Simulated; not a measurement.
# TePb (Fm-3m): scan of the energy under strain

What does a strain cost in TePb (Fm-3m)? Wanted for TePb (Fm-3m): a scan of the energy under strain.

Program: an electronic-structure code, driven from Python. Level of theory: DFT PBE, plane waves, PAW. These are calculated values, not measurements.

## Step 1: Starting point

Symmetry: Fm-3m, No. 225, cubic system. Conventional cell: a = 6.462 Å, b = 6.462 Å, c = 6.462 Å, α = 90.00°, β = 90.00°, γ = 90.00°. Around Te (site symmetry m-3m) lie 6 Pb at 3.23 Å. Pb (site symmetry m-3m) has 6 Te at 3.23 Å as nearest neighbours.

No structure file is read: the coordinates are typed or built in the script.

## Step 2: The script

Input file strain.py:

```python
import dft as az
import numpy as np

VECTORS = np.array([
    [0.0, 3.231, 3.231],
    [3.231, 0.0, 3.231],
    [3.231, 3.231, 0.0],
])
SITES = [
    ("Te", (0.5, 0.5, 0.5)),
    ("Pb", (0.0, 0.0, 0.0)),
]


def make_crystal(cell):
    crystal = az.Crystal(lattice=az.Lattice.of(cell))
    for symbol, position in SITES:
        crystal = crystal.atom(symbol, position)
    return crystal

values = np.linspace(-0.05, 0.05, 7)
energies = []
for d in values:
    strain = d / 2 * (np.ones((3, 3)) - np.eye(3))
    cell = VECTORS @ (np.eye(3) + strain)
    job = make_crystal(cell).calculation()
    job = job.accuracy("medium")
    job = job.scf(extra_bands=8, lower_state_search="light")
    job = job.basis(20 * az.Ha, xc_grid=2)
    job = job.initial_density(normalization="atom")
    job = job.functional("PBE").occupations("fermi_dirac", width=0.02)
    job = job.kpoints(5, 5, 5)
    job = job.stress()
    report = job.run(threads=1, pin="off").report
    energies.append(report["free_energy_ev"] / len(SITES))
    s = report["stress_gpa"]
    print(f"d = {d:+.4f}  stress xx yy zz xy (GPa, compression positive): {s[0][0]:8.3f} {s[1][1]:8.3f} {s[2][2]:8.3f} {s[0][1]:8.3f}")
energies = np.array(energies)

for value, e in zip(values, energies):
    print(f"strain {value:7.3f}   E - Emin = {1000 * (e - energies.min()):9.3f} meV/atom")
np.savetxt("strain.csv", np.column_stack([values, energies]), fmt="%.6f", delimiter=",", header="strain,energy_eV_per_atom")
curvature = 2 * np.polyfit(values, energies, 3)[1]
volume = abs(np.linalg.det(VECTORS)) / len(SITES)
print(f"d2E/dd2 over the volume: {curvature / volume * 160.21766:.1f} GPa")
```

## Step 3: The run

Command:

```sh
$ python strain.py
```

The log of the run:

```text
d = -0.0500  stress xx yy zz xy (GPa, compression positive):    2.151    2.151    2.151    0.626
d = -0.0333  stress xx yy zz xy (GPa, compression positive):    2.140    2.140    2.140    0.434
d = -0.0167  stress xx yy zz xy (GPa, compression positive):    2.133    2.133    2.133    0.225
d = +0.0000  stress xx yy zz xy (GPa, compression positive):    2.131    2.131    2.131   -0.000
d = +0.0167  stress xx yy zz xy (GPa, compression positive):    2.134    2.134    2.134   -0.239
d = +0.0333  stress xx yy zz xy (GPa, compression positive):    2.142    2.142    2.142   -0.491
d = +0.0500  stress xx yy zz xy (GPa, compression positive):    2.157    2.157    2.157   -0.755
strain  -0.050   E - Emin =    11.304 meV/atom
strain  -0.033   E - Emin =     5.110 meV/atom
strain  -0.017   E - Emin =     1.298 meV/atom
strain   0.000   E - Emin =     0.000 meV/atom
strain   0.017   E - Emin =     1.333 meV/atom
strain   0.033   E - Emin =     5.396 meV/atom
strain   0.050   E - Emin =    12.270 meV/atom
d2E/dd2 over the volume: 44.8 GPa
```

Run time: 16 s. Hardware: 1 thread of Arm Neoverse V1, shared host; peak memory 0.43 GiB.

strain.csv, as written:

```csv
# strain,energy_eV_per_atom
-0.050000,-9443.572370
-0.033333,-9443.578564
-0.016667,-9443.582377
0.000000,-9443.583675
0.016667,-9443.582342
0.033333,-9443.578279
0.050000,-9443.571404
```

## Step 4: Run by run

The 7 runs, in the order started:

| run | strain | energy from run 4 (meV/atom) | pressure (GPa) | SCF cycles | CPU time (s) |
| --- | --- | --- | --- | --- | --- |
| 1 | -0.050 | 11.30 | 2.15 | 7 | 2.6 |
| 2 | -0.033 | 5.11 | 2.14 | 6 | 2.1 |
| 3 | -0.017 | 1.30 | 2.13 | 6 | 2.2 |
| 4 | 0.000 | 0.00 | 2.13 | 7 | 1.4 |
| 5 | 0.017 | 1.33 | 2.13 | 7 | 2.5 |
| 6 | 0.033 | 5.40 | 2.14 | 6 | 2.2 |
| 7 | 0.050 | 12.27 | 2.16 | 6 | 2.2 |

## Step 5: What came out

```
                  quantity           value
curvature under the strain        44.8 GPa
             runs compared               7
           range of energy  12.27 meV/atom
      lowest point, strain           0.000
```

Against the unstrained cell the energy per atom changes by +11.30 meV at one end of the scan and +12.27 meV at the other, and its second derivative over the volume is 44.8 GPa. What to keep in mind:
- The curvature belongs to this strain pattern and to the cell's stress; it equals a single elastic constant only for simple patterns.
- Spin-orbit coupling, which matters for elements this heavy, is left out.
- The ions keep their fractional positions (clamped ions).
